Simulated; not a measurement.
# SiNi3: magnetism under pressure and tension, part 2 of 3

At what volume does SiNi3 lose its moments? Methods of the runs shown: PAW.

DFT PBE; a database cell (COD). Earlier steps stand in the parts before.

### 10 Volume scaled by 0.82, no spin polarisation, PAW

The COD entry's cell or inner coordinates are ideal or old and differ from later refinements, so a difference from it is no clean test against experiment.

input.yaml reads:

```yaml
crystal:
  lattice:
    - [3.3152771549, 0.0, 0.0]
    - [0.0, 3.3152771549, 0.0]
    - [0.0, 0.0, 3.3152771549]
  atoms:
    - { symbol: Si, position: [0.0, 0.0, 0.0] }
    - { symbol: Ni, position: [0.0, 0.5, 0.5] }
    - { symbol: Ni, position: [0.5, 0.0, 0.5] }
    - { symbol: Ni, position: [0.5, 0.5, 0.0] }
kpoints:
  mp_grid: { grid: [7, 7, 7] }
scf:
  occupations: { method: fermi_dirac, width: 0.05 }
hamiltonian:
  xc: pbe
  pseudopotentials: { kind: paw }
output:
  forces: true
  stress: true
  eigenvalues: true
```

Run with:

```sh
$ dft run input.yaml --threads 2 --pin off --max-ram 6144MiB --backend cpu --events-out ev --progress --plain --runs-dir out
```

Output, shortened:

```text
[...]
Pseudopotentials: kind: paw
Pseudopotential: Si, paw, valence charge 4, recommended cutoff 420 eV (normal)
Pseudopotential: Ni, paw, valence charge 18, recommended cutoff 420 eV (normal)
Functional definition: PBE
[...]
Crystal: 4 atoms, lattice volume = 36.438 Å³
Basis set: ecut = 420 eV, 739 PW (Γ), exchange–correlation on 48×48×48 points (8 copies of the dense FFT grid, shifted against one another)
[...]
  atom   1  Si    -0.00000000     0.00000000    -0.00000000
  atom   2  Ni     0.00000000    -0.00000000    -0.00000000
  atom   3  Ni    -0.00000000    -0.00000000    -0.00000000
  atom   4  Ni     0.00000000    -0.00000000     0.00000000
[...]
--- Stress (GPa, compression-positive) ---
       53.299167      -0.000000       0.000000
       -0.000000      53.299167       0.000000
        0.000000       0.000000      53.299167
  P = ⅓ Tr σ = 53.2992 GPa (532.992 kbar)
--- Band table (eV; the first three rows and the last of 20) ---
[...]
```

Run time: 0.49 s. Hardware: 2 threads of Intel Xeon 6975P-C (Granite Rapids), shared host; peak memory 0.37 GiB.

In short: pressure 53.30 GPa; no gap.

### 11 Volume scaled by 0.88, PAW

input.yaml reads:

```yaml
crystal:
  lattice:
    - [3.3942418267, 0.0, 0.0]
    - [0.0, 3.3942418267, 0.0]
    - [0.0, 0.0, 3.3942418267]
  atoms:
    - { symbol: Si, position: [0.0, 0.0, 0.0] }
    - { symbol: Ni, position: [0.0, 0.5, 0.5], spin: 1.5 }
    - { symbol: Ni, position: [0.5, 0.0, 0.5], spin: 1.5 }
    - { symbol: Ni, position: [0.5, 0.5, 0.0], spin: 1.5 }
magnetization:
  spin_polarized: true
kpoints:
  mp_grid: { grid: [7, 7, 7] }
scf:
  occupations: { method: fermi_dirac, width: 0.05 }
hamiltonian:
  xc: pbe
  pseudopotentials: { kind: paw }
output:
  forces: true
  stress: true
  eigenvalues: true
  populations: true
```

Run with:

```sh
$ dft run input.yaml --threads 2 --pin off --max-ram 6144MiB --backend cpu --events-out ev --progress --plain --runs-dir out
```

Output, shortened:

```text
[...]
[... 4 set-up lines as earlier in the session ...]
[...]
Crystal: 4 atoms, lattice volume = 39.105 Å³
Basis set: ecut = 420 eV, 751 PW (Γ), exchange–correlation on 48×48×48 points (8 copies of the dense FFT grid, shifted against one another)
Bands: 38, of which v1, the nominal top of the filled ones, is band 29 counted from 1 (28 counted from 0)
[... 1 set-up line as earlier in the session ...]
[...]
WARN: the starting moments were not kept: the SCF closed with an absolute magnetisation of 1.4e-6 μB, where they sum to 4.5 μB in size (3 sites). That is at most 0.1 of that sum. Measured as dr2_m measures the in/out step, that magnetisation stands 1.3e-12 eV from none, at or under the [...]
  atom   3  Ni    -0.00000000    -0.00000000     0.00000000
  atom   4  Ni     0.00000000     0.00000000     0.00000000
[...]
--- Stress (GPa, compression-positive) ---
       26.187826       0.000000       0.000000
       -0.000000      26.187826       0.000000
        0.000000       0.000000      26.187826
  P = ⅓ Tr σ = 26.1878 GPa (261.878 kbar)
--- Band table (eV; the first three rows and the last of 40) ---
[...]
--- Löwdin populations: 4 sites ---
  site symbol       q [e]    m [muB]
     0     Si      4.3647    -0.0000
     1     Ni     17.6436     0.0000
     2     Ni     17.6436     0.0000
     3     Ni     17.6436     0.0000
  spilling = 0.012149 (of n_electrons = 58.000000)
```

Wall time 1.8 s (2 threads of Intel Xeon 6975P-C (Granite Rapids), shared host); peak memory 0.45 GiB.

Read from it: total moment 0.00 μB; site moments Si1 0.00, Ni2 0.00, Ni3 0.00, Ni4 0.00 μB; pressure 26.19 GPa; no gap.

### 12 Volume scaled by 0.88, no spin polarisation, PAW

input.yaml reads:

```yaml
crystal:
  lattice:
    - [3.3942418267, 0.0, 0.0]
    - [0.0, 3.3942418267, 0.0]
    - [0.0, 0.0, 3.3942418267]
  atoms:
    - { symbol: Si, position: [0.0, 0.0, 0.0] }
    - { symbol: Ni, position: [0.0, 0.5, 0.5] }
    - { symbol: Ni, position: [0.5, 0.0, 0.5] }
    - { symbol: Ni, position: [0.5, 0.5, 0.0] }
kpoints:
  mp_grid: { grid: [7, 7, 7] }
scf:
  occupations: { method: fermi_dirac, width: 0.05 }
hamiltonian:
  xc: pbe
  pseudopotentials: { kind: paw }
output:
  forces: true
  stress: true
  eigenvalues: true
```

Run with:

```sh
$ dft run input.yaml --threads 2 --pin off --max-ram 6144MiB --backend cpu --events-out ev --progress --plain --runs-dir out
```

Output, shortened:

```text
[...]
[... 4 set-up lines as earlier in the session ...]
[...]
Crystal: 4 atoms, lattice volume = 39.105 Å³
Basis set: ecut = 420 eV, 751 PW (Γ), exchange–correlation on 48×48×48 points (8 copies of the dense FFT grid, shifted against one another)
[...]
  atom   1  Si    -0.00000000     0.00000000     0.00000000
  atom   2  Ni     0.00000000     0.00000000    -0.00000000
  atom   3  Ni    -0.00000000    -0.00000000    -0.00000000
  atom   4  Ni     0.00000000    -0.00000000     0.00000000
[...]
--- Stress (GPa, compression-positive) ---
       26.188062       0.000000       0.000000
        0.000000      26.188062       0.000000
        0.000000       0.000000      26.188062
  P = ⅓ Tr σ = 26.1881 GPa (261.881 kbar)
--- Band table (eV; the first three rows and the last of 20) ---
[...]
```

Wall time 0.51 s (2 threads of Intel Xeon 6975P-C (Granite Rapids), shared host); peak memory 0.36 GiB.

Read from it: pressure 26.19 GPa; no gap.

### 13 Volume scaled by 0.88, start moments a quarter as large, PAW

input.yaml reads:

```yaml
crystal:
  lattice:
    - [3.3942418267, 0.0, 0.0]
    - [0.0, 3.3942418267, 0.0]
    - [0.0, 0.0, 3.3942418267]
  atoms:
    - { symbol: Si, position: [0.0, 0.0, 0.0] }
    - { symbol: Ni, position: [0.0, 0.5, 0.5], spin: 0.375 }
    - { symbol: Ni, position: [0.5, 0.0, 0.5], spin: 0.375 }
    - { symbol: Ni, position: [0.5, 0.5, 0.0], spin: 0.375 }
magnetization:
  spin_polarized: true
kpoints:
  mp_grid: { grid: [7, 7, 7] }
scf:
  occupations: { method: fermi_dirac, width: 0.05 }
hamiltonian:
  xc: pbe
  pseudopotentials: { kind: paw }
output:
  forces: true
  stress: true
  eigenvalues: true
  write_density: true
  write_potential: true
  elf: true
  volumetric_format: npy
```

Run with:

```sh
$ dft run input.yaml --threads 2 --pin off --max-ram 6144MiB --backend cpu --events-out ev --progress --plain --runs-dir out
```

Output, shortened:

```text
[...]
[... 4 set-up lines as earlier in the session ...]
[...]
Crystal: 4 atoms, lattice volume = 39.105 Å³
Basis set: ecut = 420 eV, 751 PW (Γ), exchange–correlation on 48×48×48 points (8 copies of the dense FFT grid, shifted against one another)
Bands: 36, of which v1, the nominal top of the filled ones, is band 29 counted from 1 (28 counted from 0)
[... 1 set-up line as earlier in the session ...]
[...]
WARN: the starting moments were not kept: the SCF closed with an absolute magnetisation of 2.4e-6 μB, where they sum to 1.125 μB in size (3 sites). That is at most 0.1 of that sum. Measured as dr2_m measures the in/out step, that magnetisation stands 3.9e-12 eV from none, at or under the [...]
E sigma→0 (E₀):  -18156.509060 eV
Entropy (-TS):   -0.011341 eV (-2.835 meV/atom)
Fermi energy:    19.744715 eV
[...]
--- Forces (eV/Å), atoms counted from 1 ---
  atom   1  Si    -0.00000000    -0.00000000     0.00000000
  atom   2  Ni     0.00000000     0.00000000    -0.00000000
  atom   3  Ni     0.00000000    -0.00000000    -0.00000000
  atom   4  Ni     0.00000000    -0.00000000     0.00000000
[...]
--- Stress (GPa, compression-positive) ---
       26.188431      -0.000000       0.000000
       -0.000000      26.188431       0.000000
        0.000000       0.000000      26.188431
  P = ⅓ Tr σ = 26.1884 GPa (261.884 kbar)
--- Band table (eV; the first three rows and the last of 40) ---
[...]
```

Wall time 1.8 s (2 threads of Intel Xeon 6975P-C (Granite Rapids), shared host); peak memory 0.45 GiB.

Read from it: total moment 0.00 μB; site moments Si1 0.00, Ni2 0.00, Ni3 0.00, Ni4 0.00 μB; pressure 26.19 GPa; no gap.

Density in a lattice plane of the grid's cell (edges 3.39 and 3.39 Å, at 0.000 of the third edge), which holds Si and Ni.

Ten even steps from '0' (0.05 e/Å³) to '9' (50.31 e/Å³):
```
000000000000000000000000
000000000000000000000000
000000000000000000000000
000000000000000000000000
000000000000000000000000
000000000000000000000000
000000000001110000000000
000000000123432100000000
000000000247874200000000
000000001258985210000000
000000000247874200000000
000000000123432100000000
000000000001110000000000
000000000000000000000000
000000000000000000000000
000000000000000000000000
000000000000000000000000
000000000000000000000000
000000000000000000000000
000000000000000000000000
```
Columns run along the first of these edges and rows up along the second, over one cell in 24 and 20 even steps from the bottom left corner. Atoms in the plane (fractional): Si at (0.00, 0.00), Ni at (0.50, 0.50).

ELF in the same plane.

Ten even steps from ' ' (0.19) to '@' (0.68):
```
--::....--++****++--::......::--++****++--....::
    ..::++**##**++--::..  ..::--++**##**++::..  
..::--++######**==::..      ..::==**######++--::
==++**##%%##**==::..          ..::==**##%%##**++
****######**==::..              ..::==**######**
********++--::      ..........      ::--++******
========--..    ....::------::....    ..--======
::::::::..      ..--==++**++==--..      ..::::::
........      ..::==**%%%%%%**==::..      ......
......        ..::==##@@@@@@##==::..        ....
........      ..::==**%%%%%%**==::..      ......
::::::::..      ..--==++**++==--..      ..::::::
========--..    ....::------::....    ..--======
********++--::      ..........      ::--++******
****######**==::..              ..::==**######**
==++**##%%##**==::..          ..::==**##%%##**++
..::--++######**==::..      ..::==**######++--::
    ..::++**##**++--::..  ..::--++**##**++::..  
--::....--++****++--::......::--++****++--....::
##==..  ::==****++--::......::--++****==::  ..==
```
Columns run along the first of these edges and rows up along the second, over one cell in 24 and 20 even steps from the bottom left corner. Atoms in the plane (fractional): Si at (0.00, 0.00), Ni at (0.50, 0.50).

Both are smooth fields of the valence electrons: close to the nuclei they are not physical.

Maxima of ELF outside the ion cores: 0.64 on the Si–Ni line, 0.9 Å from Si.

### 14 Volume scaled by 0.94, PAW

input.yaml reads:

```yaml
crystal:
  lattice:
    - [3.4696939971, 0.0, 0.0]
    - [0.0, 3.4696939971, 0.0]
    - [0.0, 0.0, 3.4696939971]
  atoms:
    - { symbol: Si, position: [0.0, 0.0, 0.0] }
    - { symbol: Ni, position: [0.0, 0.5, 0.5], spin: 1.5 }
    - { symbol: Ni, position: [0.5, 0.0, 0.5], spin: 1.5 }
    - { symbol: Ni, position: [0.5, 0.5, 0.0], spin: 1.5 }
magnetization:
  spin_polarized: true
kpoints:
  mp_grid: { grid: [7, 7, 7] }
scf:
  occupations: { method: fermi_dirac, width: 0.05 }
hamiltonian:
  xc: pbe
  pseudopotentials: { kind: paw }
output:
  forces: true
  stress: true
  eigenvalues: true
  populations: true
  write_density: true
  write_potential: true
  elf: true
  volumetric_format: npy
```

Run with:

```sh
$ dft run input.yaml --threads 2 --pin off --max-ram 6144MiB --backend cpu --events-out ev --progress --plain --runs-dir out
```

Output, shortened:

```text
[...]
[... 4 set-up lines as earlier in the session ...]
[...]
Crystal: 4 atoms, lattice volume = 41.771 Å³
Basis set: ecut = 420 eV, 799 PW (Γ), exchange–correlation on 48×48×48 points (8 copies of the dense FFT grid, shifted against one another)
Bands: 38, of which v1, the nominal top of the filled ones, is band 29 counted from 1 (28 counted from 0)
[... 1 set-up line as earlier in the session ...]
[...]
WARN: the starting moments were not kept: the SCF closed with an absolute magnetisation of 4.3e-6 μB, where they sum to 4.5 μB in size (3 sites). That is at most 0.1 of that sum. Measured as dr2_m measures the in/out step, that magnetisation stands 1.1e-11 eV from none, at or under the [...]
  atom   3  Ni     0.00000000    -0.00000000    -0.00000000
  atom   4  Ni     0.00000000    -0.00000000     0.00000000
[...]
--- Stress (GPa, compression-positive) ---
        7.233843      -0.000000       0.000000
       -0.000000       7.233843       0.000000
        0.000000       0.000000       7.233843
  P = ⅓ Tr σ = 7.2338 GPa (72.338 kbar)
--- Band table (eV; the first three rows and the last of 40) ---
[...]
--- Löwdin populations: 4 sites ---
  site symbol       q [e]    m [muB]
     0     Si      4.3918    -0.0000
     1     Ni     17.6370     0.0000
     2     Ni     17.6370     0.0000
     3     Ni     17.6370     0.0000
  spilling = 0.012019 (of n_electrons = 58.000000)
```

Run time: 2 s. Hardware: 2 threads of Intel Xeon 6975P-C (Granite Rapids), shared host; peak memory 0.46 GiB.

In short: total moment 0.00 μB; site moments Si1 0.00, Ni2 0.00, Ni3 0.00, Ni4 0.00 μB; pressure 7.23 GPa; no gap.

Density in a lattice plane of the grid's cell (edges 3.47 and 3.47 Å, at 0.000 of the third edge), which holds Si and Ni.

Values in e/Å³, 12 rows by 12 columns:
```
 0.13  0.21  0.36  0.37  0.29  0.24  0.22  0.24  0.29  0.37  0.36  0.21
 0.31  0.36  0.41  0.37  0.32  0.29  0.28  0.29  0.32  0.37  0.41  0.36
 0.36  0.37  0.37  0.38  0.45  0.67  0.85  0.67  0.45  0.38  0.37  0.37
 0.29  0.29  0.32  0.45  0.96  2.91  4.67  2.91  0.96  0.45  0.32  0.29
 0.23  0.24  0.29  0.67  2.91 15.44 29.82 15.44  2.91  0.67  0.29  0.24
 0.21  0.22  0.28  0.85  4.67 29.82 60.62 29.82  4.67  0.85  0.28  0.22
 0.23  0.24  0.29  0.67  2.91 15.44 29.82 15.44  2.91  0.67  0.29  0.24
 0.29  0.29  0.32  0.45  0.96  2.91  4.67  2.91  0.96  0.45  0.32  0.29
 0.36  0.37  0.37  0.38  0.45  0.67  0.85  0.67  0.45  0.38  0.37  0.37
 0.31  0.36  0.41  0.37  0.32  0.29  0.28  0.29  0.32  0.37  0.41  0.36
 0.13  0.21  0.36  0.37  0.29  0.24  0.22  0.24  0.29  0.37  0.36  0.21
 0.05  0.13  0.31  0.36  0.29  0.23  0.21  0.23  0.29  0.36  0.31  0.13
```
Columns run along the first of these edges and rows up along the second, over one cell in 12 and 12 even steps from the bottom left corner. Atoms in the plane (fractional): Si at (0.00, 0.00), Ni at (0.50, 0.50).

ELF in the same plane.

Ten even steps from ' ' (0.18) to '@' (0.73):
```
--::....--++****==--::..  ..::--==****++--....::
......--++**##**==--....  ....--==**##**++--....
::::--++######++==::..      ..::==++######++--::
==++**######**==::..          ..::==**######**++
******####++==::..              ..::==++####****
******++++--::..    ..........    ..::--++++****
======----..      ..::------::..      ..----====
::::::::..      ..::==++++++==::..      ..::::::
........      ..::--++##%%##++--::..      ......
              ..::==**%%@@%%**==::..            
........      ..::--++##%%##++--::..      ......
::::::::..      ..::==++++++==::..      ..::::::
======----..      ..::------::..      ..----====
******++++--::..    ..........    ..::--++++****
******####++==::..              ..::==++####****
==++**######**==::..          ..::==**######**++
::::--++######++==::..      ..::==++######++--::
......--++**##**==--....  ....--==**##**++--....
--::....--++****==--::..  ..::--==****++--....::
##==....::++****++--::..  ..::--++****++::....==
```
Columns run along the first of these edges and rows up along the second, over one cell in 24 and 20 even steps from the bottom left corner. Atoms in the plane (fractional): Si at (0.00, 0.00), Ni at (0.50, 0.50).

Both are smooth fields of the valence electrons: close to the nuclei they are not physical.

Outside the cores ELF peaks at 0.65 on the Si–Ni line, 0.9 Å from Si.

### 15 Volume scaled by 0.94, no spin polarisation, PAW

input.yaml reads:

```yaml
crystal:
  lattice:
    - [3.4696939971, 0.0, 0.0]
    - [0.0, 3.4696939971, 0.0]
    - [0.0, 0.0, 3.4696939971]
  atoms:
    - { symbol: Si, position: [0.0, 0.0, 0.0] }
    - { symbol: Ni, position: [0.0, 0.5, 0.5] }
    - { symbol: Ni, position: [0.5, 0.0, 0.5] }
    - { symbol: Ni, position: [0.5, 0.5, 0.0] }
kpoints:
  mp_grid: { grid: [7, 7, 7] }
scf:
  occupations: { method: fermi_dirac, width: 0.05 }
hamiltonian:
  xc: pbe
  pseudopotentials: { kind: paw }
output:
  forces: true
  stress: true
  eigenvalues: true
```

Run with:

```sh
$ dft run input.yaml --threads 2 --pin off --max-ram 6144MiB --backend cpu --events-out ev --progress --plain --runs-dir out
```

Output, shortened:

```text
[...]
[... 4 set-up lines as earlier in the session ...]
[...]
Crystal: 4 atoms, lattice volume = 41.771 Å³
Basis set: ecut = 420 eV, 799 PW (Γ), exchange–correlation on 48×48×48 points (8 copies of the dense FFT grid, shifted against one another)
[...]
  atom   1  Si    -0.00000000     0.00000000     0.00000000
  atom   2  Ni     0.00000000    -0.00000000    -0.00000000
  atom   3  Ni     0.00000000    -0.00000000    -0.00000000
  atom   4  Ni     0.00000000    -0.00000000     0.00000000
[...]
--- Stress (GPa, compression-positive) ---
        7.234159      -0.000000       0.000000
        0.000000       7.234159       0.000000
        0.000000       0.000000       7.234159
  P = ⅓ Tr σ = 7.2342 GPa (72.342 kbar)
--- Band table (eV; the first three rows and the last of 20) ---
[...]
```

Run time: 0.5 s. Hardware: 2 threads of Intel Xeon 6975P-C (Granite Rapids), shared host; peak memory 0.38 GiB.

Result: pressure 7.23 GPa; no gap.

### 16 Volume scaled by 1.06, PAW

input.yaml reads:

```yaml
crystal:
  lattice:
    - [3.611468617, 0.0, 0.0]
    - [0.0, 3.611468617, 0.0]
    - [0.0, 0.0, 3.611468617]
  atoms:
    - { symbol: Si, position: [0.0, 0.0, 0.0] }
    - { symbol: Ni, position: [0.0, 0.5, 0.5], spin: 1.5 }
    - { symbol: Ni, position: [0.5, 0.0, 0.5], spin: 1.5 }
    - { symbol: Ni, position: [0.5, 0.5, 0.0], spin: 1.5 }
magnetization:
  spin_polarized: true
kpoints:
  mp_grid: { grid: [7, 7, 7] }
scf:
  occupations: { method: fermi_dirac, width: 0.05 }
hamiltonian:
  xc: pbe
  pseudopotentials: { kind: paw }
output:
  forces: true
  stress: true
  eigenvalues: true
  populations: true
```

Run with:

```sh
$ dft run input.yaml --threads 2 --pin off --max-ram 6144MiB --backend cpu --events-out ev --progress --plain --runs-dir out
```

Output, shortened:

```text
[...]
[... 4 set-up lines as earlier in the session ...]
[...]
Crystal: 4 atoms, lattice volume = 47.103 Å³
Basis set: ecut = 420 eV, 925 PW (Γ), exchange–correlation on 50×50×50 points (8 copies of the dense FFT grid, shifted against one another)
Bands: 38, of which v1, the nominal top of the filled ones, is band 29 counted from 1 (28 counted from 0)
[... 1 set-up line as earlier in the session ...]
[...]
WARN: the starting moments were not kept: the SCF closed with an absolute magnetisation of 2.6e-6 μB, where they sum to 4.5 μB in size (3 sites). That is at most 0.1 of that sum. Measured as dr2_m measures the in/out step, that magnetisation stands 4.2e-12 eV from none, at or under the [...]
  atom   3  Ni     0.00000000    -0.00000000    -0.00000000
  atom   4  Ni     0.00000000    -0.00000000     0.00000000
[...]
--- Stress (GPa, compression-positive) ---
      -15.322403       0.000000      -0.000000
        0.000000     -15.322403       0.000000
       -0.000000       0.000000     -15.322403
  P = ⅓ Tr σ = -15.3224 GPa (-153.224 kbar)
--- Band table (eV; the first three rows and the last of 40) ---
[...]
--- Löwdin populations: 4 sites ---
  site symbol       q [e]    m [muB]
     0     Si      4.4364    -0.0000
     1     Ni     17.6278     0.0000
     2     Ni     17.6278     0.0000
     3     Ni     17.6278     0.0000
  spilling = 0.011726 (of n_electrons = 58.000000)
```

Run time: 2.3 s. Hardware: 2 threads of Intel Xeon 6975P-C (Granite Rapids), shared host; peak memory 0.45 GiB.

In short: total moment 0.00 μB; site moments Si1 0.00, Ni2 0.00, Ni3 0.00, Ni4 0.00 μB; pressure -15.32 GPa; no gap.

### 17 Volume scaled by 1.06, no spin polarisation, PAW

input.yaml reads:

```yaml
crystal:
  lattice:
    - [3.611468617, 0.0, 0.0]
    - [0.0, 3.611468617, 0.0]
    - [0.0, 0.0, 3.611468617]
  atoms:
    - { symbol: Si, position: [0.0, 0.0, 0.0] }
    - { symbol: Ni, position: [0.0, 0.5, 0.5] }
    - { symbol: Ni, position: [0.5, 0.0, 0.5] }
    - { symbol: Ni, position: [0.5, 0.5, 0.0] }
kpoints:
  mp_grid: { grid: [7, 7, 7] }
scf:
  occupations: { method: fermi_dirac, width: 0.05 }
hamiltonian:
  xc: pbe
  pseudopotentials: { kind: paw }
output:
  forces: true
  stress: true
  eigenvalues: true
```

Run with:

```sh
$ dft run input.yaml --threads 2 --pin off --max-ram 6144MiB --backend cpu --events-out ev --progress --plain --runs-dir out
```

Output, shortened:

```text
[...]
[... 4 set-up lines as earlier in the session ...]
[...]
Crystal: 4 atoms, lattice volume = 47.103 Å³
Basis set: ecut = 420 eV, 925 PW (Γ), exchange–correlation on 50×50×50 points (8 copies of the dense FFT grid, shifted against one another)
[...]
  atom   1  Si    -0.00000000     0.00000000     0.00000000
  atom   2  Ni     0.00000000    -0.00000000    -0.00000000
  atom   3  Ni    -0.00000000    -0.00000000     0.00000000
  atom   4  Ni     0.00000000    -0.00000000     0.00000000
[...]
--- Stress (GPa, compression-positive) ---
      -15.323359       0.000000       0.000000
       -0.000000     -15.323359       0.000000
        0.000000       0.000000     -15.323359
  P = ⅓ Tr σ = -15.3234 GPa (-153.234 kbar)
--- Band table (eV; the first three rows and the last of 20) ---
[...]
```

Wall time 0.65 s (2 threads of Intel Xeon 6975P-C (Granite Rapids), shared host); peak memory 0.39 GiB.

Read from it: pressure -15.32 GPa; no gap.

(Continued in part 3 of 3.)
